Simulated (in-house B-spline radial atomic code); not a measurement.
# Es³³⁺: excited configurations

Aim: the energies of several excited configurations of Es³³⁺ above a reference configuration, each from its own self-consistent run.

Program: in-house B-spline radial atomic code version 1. Level of theory: Dirac-Hartree-Fock, average of configuration, Fermi nucleus, basis-set limit. These are calculated values, not measurements, unless marked.

## Step 1: The atom as given

```
element       : einsteinium (Z = 99)
charge        : +33
electrons     : 66
configuration : [Kr] 4d10 4f14 5s2 5p4
Hamiltonian   : Dirac-Coulomb
nucleus       : Fermi, rms radius 5.850 fm
```

Outer shells as boxes (Hund's rule):

[Kr] 4d10 4f14 5s2 5p4
```
[Kr] core
4d [↑↓][↑↓][↑↓][↑↓][↑↓]
4f [↑↓][↑↓][↑↓][↑↓][↑↓][↑↓][↑↓]
5s [↑↓]
5p [↑↓][↑ ][↑ ]
```

The boxes draw the filling by Hund's rule, which heavy ions in jj coupling don't follow; these runs average over all states of the configuration.

Input settings:

```ini
Z = 99
electrons = 66.0
configuration = [Kr] 4d10 4f14 5s2 5p4
hamiltonian = dirac
method = hf
spin_polarised = False
nucleus = fermi
rms_radius = 5.850476623640732
mass_number = 252
atomic_mass = 252.082979173
speed_of_light = 137.035999084
```

This reference run was done before. Its total energy is -33461.656803 hartree, and its levels are (the highest eight at most):

| orbital | occupation | energy (eV) | <r> (bohr) |
| --- | --- | --- | --- |
| 4p3/2 | 4 | -2329.75 | 0.3147 |
| 4d3/2 | 4 | -2022.37 | 0.3077 |
| 4d5/2 | 6 | -1955.66 | 0.3179 |
| 4f5/2 | 6 | -1555.15 | 0.2981 |
| 4f7/2 | 8 | -1536.66 | 0.3029 |
| 5s1/2 | 2 | -1334.55 | 0.5433 |
| 5p1/2 | 1.33333 | -1247.73 | 0.5521 |
| 5p3/2 | 2.66667 | -1132.62 | 0.6064 |

## Step 2: [Kr] 4d9 4f14 5s2 5p4 6f1

The settings differ from step 1 so:

```diff
@@ -2,3 +2,3 @@
 electrons = 66.0
-configuration = [Kr] 4d10 4f14 5s2 5p4
+configuration = [Kr] 4d9 4f14 5s2 5p4 6f1
 hamiltonian = dirac
```

The program writes no log. Results of the run, from its result record (rounded, main fields):

```text
status: converged
iterations: 9
energy [hartree]: {"total": -33408.8487178, "kinetic": 42804.0372392, "nuclear": -85360.1587489, "coulomb": 9633.99657709, "exact_exchange": -486.723785175}
breit [hartree]: {"gaunt": 54.66881, "retardation": -5.685072, "frequency_dependence": -1.434923}
qed [hartree]: {"self_energy": 47.00182, "uehling": -13.21535, "wichmann_kroll": 0.7601575}
recoil [hartree]: 0.04008847
total_with_corrections [hartree]: -33326.7131831
orbitals [hartree, bohr; first row names the columns]:
  - ["name", "occ", "eps", "<r>"]
  - ["1s1/2", 2.0, -5165.4229, 0.012201]
  - ["2s1/2", 2.0, -1032.1872, 0.050283]
  - ["2p1/2", 2.0, -998.46346, 0.040297]
  - ["2p3/2", 4.0, -794.22293, 0.051481]
  - ["3s1/2", 2.0, -298.37454, 0.13115]
  - ["3p1/2", 2.0, -282.99796, 0.12272]
  - ["3p3/2", 4.0, -234.41871, 0.14253]
  - ["3d3/2", 4.0, -210.71829, 0.12265]
  - ["3d5/2", 6.0, -201.35951, 0.12839]
  - ["4s1/2", 2.0, -107.70199, 0.28109]
  - ["4p1/2", 2.0, -100.48773, 0.27831]
  - ["4p3/2", 4.0, -86.908405, 0.31365]
  - ["4d3/2", 3.6, -75.723307, 0.30613]
  - ["4d5/2", 5.4, -73.250415, 0.31622]
  - ["4f5/2", 6.0, -58.544623, 0.29594]
  - ["4f7/2", 8.0, -57.856868, 0.30063]
  - ["5s1/2", 2.0, -49.884233, 0.53916]
  - ["5p1/2", 1.3333, -46.675818, 0.54734]
  - ["5p3/2", 2.6667, -42.346954, 0.60078]
  - ["6f5/2", 0.42857, -19.923857, 1.1135]
  - ["6f7/2", 0.57143, -19.824663, 1.1199]
sum_r [bohr^k]: {"-1": 862.493, "1": 16.64132, "2": 7.204218}
energy_minus_base [hartree]: 52.8080849
energy_minus_base_with_corrections [hartree]: 52.7410509
```

Run time: 0.94 s. Hardware: 1 thread, shared host.

energy_minus_base is the energy less that of the reference run.

## Step 3: Run with [Kr] 4d10 4f14 5s2 5p3 9d1

The settings differ from step 2 so:

```diff
@@ -2,3 +2,3 @@
 electrons = 66.0
-configuration = [Kr] 4d9 4f14 5s2 5p4 6f1
+configuration = [Kr] 4d10 4f14 5s2 5p3 9d1
 hamiltonian = dirac
```

Result record:

```text
status: converged
iterations: 9
energy [hartree]: {"total": -33427.5201893, "kinetic": 42816.7371061, "nuclear": -85407.9087659, "coulomb": 9654.45256242, "exact_exchange": -490.801091945}
breit [hartree]: {"gaunt": 54.68986, "retardation": -5.687541, "frequency_dependence": -1.4316}
qed [hartree]: {"self_energy": 46.9878, "uehling": -13.2125, "wichmann_kroll": 0.7599726}
recoil [hartree]: 0.04006075
total_with_corrections [hartree]: -33345.3741401
orbitals [hartree, bohr; first row names the columns]:
  - ["name", "occ", "eps", "<r>"]
  - ["1s1/2", 2.0, -5164.8714, 0.012201]
  - ["2s1/2", 2.0, -1031.5778, 0.050285]
  - ["2p1/2", 2.0, -997.8504, 0.040299]
  - ["2p3/2", 4.0, -793.61687, 0.051486]
  - ["3s1/2", 2.0, -297.92773, 0.13118]
  - ["3p1/2", 2.0, -282.53247, 0.12276]
  - ["3p3/2", 4.0, -233.98598, 0.1426]
  - ["3d3/2", 4.0, -210.26831, 0.12258]
  - ["3d5/2", 6.0, -200.91933, 0.12831]
  - ["4s1/2", 2.0, -107.55297, 0.28163]
  - ["4p1/2", 2.0, -100.36227, 0.27892]
  - ["4p3/2", 4.0, -86.850278, 0.31441]
  - ["4d3/2", 4.0, -75.57194, 0.30722]
  - ["4d5/2", 6.0, -73.114771, 0.31744]
  - ["4f5/2", 6.0, -58.411125, 0.29748]
  - ["4f7/2", 8.0, -57.729685, 0.30226]
  - ["5s1/2", 2.0, -49.963021, 0.54091]
  - ["5p1/2", 1.0, -46.862142, 0.54939]
  - ["5p3/2", 2.0, -42.586211, 0.603]
  - ["9d3/2", 0.4, -8.9263999, 2.7799]
  - ["9d5/2", 0.6, -8.8418187, 2.8071]
sum_r [bohr^k]: {"-1": 862.9753, "1": 18.09868, "2": 14.29802}
energy_minus_base [hartree]: 34.1366134
energy_minus_base_with_corrections [hartree]: 34.080094
```

Run time: 0.98 s. Hardware: 1 thread, shared host.

## Step 4: Run with [Kr] 4d10 4f13 5s2 5p4 7d1

The settings differ from step 3 so:

```diff
@@ -2,3 +2,3 @@
 electrons = 66.0
-configuration = [Kr] 4d10 4f14 5s2 5p3 9d1
+configuration = [Kr] 4d10 4f13 5s2 5p4 7d1
 hamiltonian = dirac
```

Result record:

```text
status: converged
iterations: 9
energy [hartree]: {"total": -33420.9126664, "kinetic": 42819.433661, "nuclear": -85369.6536493, "coulomb": 9616.90450461, "exact_exchange": -487.597182621}
breit [hartree]: {"gaunt": 54.7444, "retardation": -5.696884, "frequency_dependence": -1.435596}
qed [hartree]: {"self_energy": 47.00406, "uehling": -13.21485, "wichmann_kroll": 0.7601299}
recoil [hartree]: 0.04009057
total_with_corrections [hartree]: -33338.7113168
orbitals [hartree, bohr; first row names the columns]:
  - ["name", "occ", "eps", "<r>"]
  - ["1s1/2", 2.0, -5165.3214, 0.012201]
  - ["2s1/2", 2.0, -1032.2137, 0.050289]
  - ["2p1/2", 2.0, -998.45129, 0.040303]
  - ["2p3/2", 4.0, -794.26288, 0.051491]
  - ["3s1/2", 2.0, -298.71301, 0.13117]
  - ["3p1/2", 2.0, -283.31201, 0.12275]
  - ["3p3/2", 4.0, -234.76131, 0.14257]
  - ["3d3/2", 4.0, -211.02506, 0.12255]
  - ["3d5/2", 6.0, -201.67958, 0.12828]
  - ["4s1/2", 2.0, -108.08442, 0.28099]
  - ["4p1/2", 2.0, -100.89413, 0.27819]
  - ["4p3/2", 4.0, -87.291505, 0.31344]
  - ["4d3/2", 4.0, -75.992439, 0.30607]
  - ["4d5/2", 6.0, -73.512315, 0.31616]
  - ["4f5/2", 5.5714, -58.93084, 0.29553]
  - ["4f7/2", 7.4286, -58.239955, 0.30021]
  - ["5s1/2", 2.0, -50.128171, 0.53869]
  - ["5p1/2", 1.3333, -46.91735, 0.5468]
  - ["5p3/2", 2.6667, -42.578448, 0.60017]
  - ["7d3/2", 0.4, -15.939528, 1.5276]
  - ["7d5/2", 0.6, -15.736037, 1.5482]
sum_r [bohr^k]: {"-1": 862.5889, "1": 17.06642, "2": 8.444853}
energy_minus_base [hartree]: 40.7441363
energy_minus_base_with_corrections [hartree]: 40.7429173
```

Wall time 1 s (1 thread, shared host).

Radial density 4πr²n(r) and radial functions P(r) = rR(r):

```csv
r (bohr),4πr²n,4f7/2,5p3/2,7d5/2
0.00142,51.76,0.0000,0.0090,0.0000
0.00220,81.61,0.0000,0.0195,0.0001
0.00339,117.5,0.0000,0.0411,0.0005
0.00523,149.6,0.0000,0.0839,0.0015
0.00808,160.5,0.0002,0.1626,0.0050
0.0125,145.7,0.0012,0.2890,0.0154
0.0192,142.8,0.0056,0.4400,0.0434
0.0297,182.2,0.0245,0.5105,0.1100
0.0458,185.5,0.0951,0.2775,0.2281
0.0707,158.0,0.3143,-0.3392,0.3383
0.109,191.2,0.8204,-0.6902,0.2248
0.168,126.4,1.5578,0.1640,-0.2367
0.260,136.0,1.9301,0.9794,-0.3993
0.401,67.44,1.3460,-0.4551,0.3739
0.619,19.00,0.4207,-1.5944,0.2464
0.955,1.881,0.0389,-0.5753,-0.7224
1.47,0.7994,0.0006,-0.0307,0.8735
2.28,0.2237,0.0000,-0.0001,0.4842
3.51,0.0001107,0.0000,0.0000,0.0111
5.42,1.078e-10,0.0000,0.0000,0.0000
```

On the record's full grid the radial density has clear maxima near r = 0.0081, 0.037, 0.11, 0.26, 1.8 bohr.

X-ray form factor of the spherical density:

| sinθ/λ (1/Å) | f (electrons) |
| --- | --- |
| 0 | 66.000 |
| 0.1 | 65.395 |
| 0.2 | 63.756 |
| 0.3 | 61.454 |
| 0.4 | 58.770 |
| 0.6 | 52.558 |
| 0.8 | 45.703 |
| 1 | 39.264 |
| 1.4 | 29.073 |
| 1.8 | 22.200 |
| 2.5 | 15.719 |
| 4 | 10.023 |
| 6 | 5.765 |

## Step 5: Run with [Kr] 4d10 4f14 5s2 5p3 5d1

The settings differ from step 4 so:

```diff
@@ -2,3 +2,3 @@
 electrons = 66.0
-configuration = [Kr] 4d10 4f13 5s2 5p4 7d1
+configuration = [Kr] 4d10 4f14 5s2 5p3 5d1
 hamiltonian = dirac
```

Result record:

```text
status: converged
iterations: 9
energy [hartree]: {"total": -33455.0821952, "kinetic": 42844.1967103, "nuclear": -85540.9946365, "coulomb": 9733.39347456, "exact_exchange": -491.677743599}
breit [hartree]: {"gaunt": 54.71347, "retardation": -5.691737, "frequency_dependence": -1.431436}
qed [hartree]: {"self_energy": 46.98519, "uehling": -13.21167, "wichmann_kroll": 0.7599256}
recoil [hartree]: 0.04007487
total_with_corrections [hartree]: -33372.9183766
orbitals [hartree, bohr; first row names the columns]:
  - ["name", "occ", "eps", "<r>"]
  - ["1s1/2", 2.0, -5163.5147, 0.012201]
  - ["2s1/2", 2.0, -1030.2328, 0.050286]
  - ["2p1/2", 2.0, -996.50042, 0.0403]
  - ["2p3/2", 4.0, -792.27464, 0.051488]
  - ["3s1/2", 2.0, -296.65605, 0.1312]
  - ["3p1/2", 2.0, -281.25456, 0.12277]
  - ["3p3/2", 4.0, -232.72303, 0.14262]
  - ["3d3/2", 4.0, -208.99176, 0.1226]
  - ["3d5/2", 6.0, -199.64729, 0.12834]
  - ["4s1/2", 2.0, -106.37737, 0.28177]
  - ["4p1/2", 2.0, -99.187314, 0.27907]
  - ["4p3/2", 4.0, -85.693988, 0.31467]
  - ["4d3/2", 4.0, -74.418635, 0.30754]
  - ["4d5/2", 6.0, -71.967308, 0.31781]
  - ["4f5/2", 6.0, -57.245037, 0.29805]
  - ["4f7/2", 8.0, -56.566172, 0.30285]
  - ["5s1/2", 2.0, -49.009031, 0.543]
  - ["5p1/2", 1.0, -45.933665, 0.55183]
  - ["5p3/2", 2.0, -41.709654, 0.60602]
  - ["5d3/2", 0.4, -36.901766, 0.62775]
  - ["5d5/2", 0.6, -36.154803, 0.64216]
sum_r [bohr^k]: {"-1": 864.3196, "1": 15.9652, "2": 6.047075}
energy_minus_base [hartree]: 6.5746075
energy_minus_base_with_corrections [hartree]: 6.53585748
```

Run time: 0.87 s. Hardware: 1 thread, shared host.

## Step 6: Run with [Kr] 4d10 4f14 5s2 5p3 7s1

The settings differ from step 5 so:

```diff
@@ -2,3 +2,3 @@
 electrons = 66.0
-configuration = [Kr] 4d10 4f14 5s2 5p3 5d1
+configuration = [Kr] 4d10 4f14 5s2 5p3 7s1
 hamiltonian = dirac
```

Result record:

```text
status: converged
iterations: 9
energy [hartree]: {"total": -33437.7159488, "kinetic": 42830.5949162, "nuclear": -85459.3133487, "coulomb": 9681.94383314, "exact_exchange": -490.941349432}
breit [hartree]: {"gaunt": 54.70103, "retardation": -5.688879, "frequency_dependence": -1.431283}
qed [hartree]: {"self_energy": 47.00223, "uehling": -13.21675, "wichmann_kroll": 0.7601996}
recoil [hartree]: 0.04008069
total_with_corrections [hartree]: -33355.5493184
orbitals [hartree, bohr; first row names the columns]:
  - ["name", "occ", "eps", "<r>"]
  - ["1s1/2", 2.0, -5164.4022, 0.012201]
  - ["2s1/2", 2.0, -1031.1365, 0.050285]
  - ["2p1/2", 2.0, -997.40049, 0.0403]
  - ["2p3/2", 4.0, -793.1718, 0.051486]
  - ["3s1/2", 2.0, -297.50181, 0.13118]
  - ["3p1/2", 2.0, -282.10052, 0.12276]
  - ["3p3/2", 4.0, -233.55631, 0.1426]
  - ["3d3/2", 4.0, -209.83549, 0.12258]
  - ["3d5/2", 6.0, -200.48719, 0.12832]
  - ["4s1/2", 2.0, -107.14428, 0.28163]
  - ["4p1/2", 2.0, -99.947225, 0.27895]
  - ["4p3/2", 4.0, -86.439333, 0.31446]
  - ["4d3/2", 4.0, -75.158397, 0.30728]
  - ["4d5/2", 6.0, -72.702404, 0.31752]
  - ["4f5/2", 6.0, -57.9965, 0.29758]
  - ["4f7/2", 8.0, -57.315544, 0.30237]
  - ["5s1/2", 2.0, -49.589699, 0.54103]
  - ["5p1/2", 1.0, -46.481826, 0.54973]
  - ["5p3/2", 2.0, -42.213886, 0.6035]
  - ["7s1/2", 1.0, -19.072138, 1.3485]
sum_r [bohr^k]: {"-1": 863.4946, "1": 16.65498, "2": 7.589727}
energy_minus_base [hartree]: 23.9408539
energy_minus_base_with_corrections [hartree]: 23.9049156
```

It took 0.86 s on 1 thread, shared host.

## Step 7: All configurations in order

| net move | configuration | energy above the reference (eV) | with Breit, QED, recoil (eV) | largest <r> (bohr) |
| --- | --- | --- | --- | --- |
| 5p → 5d | [Kr] 4d10 4f14 5s2 5p3 5d1 | 178.90 | 177.85 | 0.642 |
| 5p → 7s | [Kr] 4d10 4f14 5s2 5p3 7s1 | 651.46 | 650.49 | 1.35 |
| 5p → 9d | [Kr] 4d10 4f14 5s2 5p3 9d1 | 928.90 | 927.37 | 2.81 |
| 4f → 7d | [Kr] 4d10 4f13 5s2 5p4 7d1 | 1108.70 | 1108.67 | 1.55 |
| 4d → 6f | [Kr] 4d9 4f14 5s2 5p4 6f1 | 1436.98 | 1435.16 | 1.12 |

Quantum defects of the promoted electron, δ = n − ζ/√(−2ε) with ζ = 34 and ε its orbital energy in hartree:

| promotion | δ |
| --- | --- |
| 5p → 7s | 1.495 |
| 5p → 9d | 0.930 |
| 4f → 7d | 0.955 |
| 4d → 6f | 0.606 |

What this shows: The energies run from 178.90 eV (5p → 5d) to 1436.98 eV (4d → 6f). 1 of them lies more than 2 % above the ionisation threshold that Koopmans' theorem gives (1132.62 eV), where such states can decay by emitting an electron. These are averages over configurations, without correlation, not spectroscopic levels.
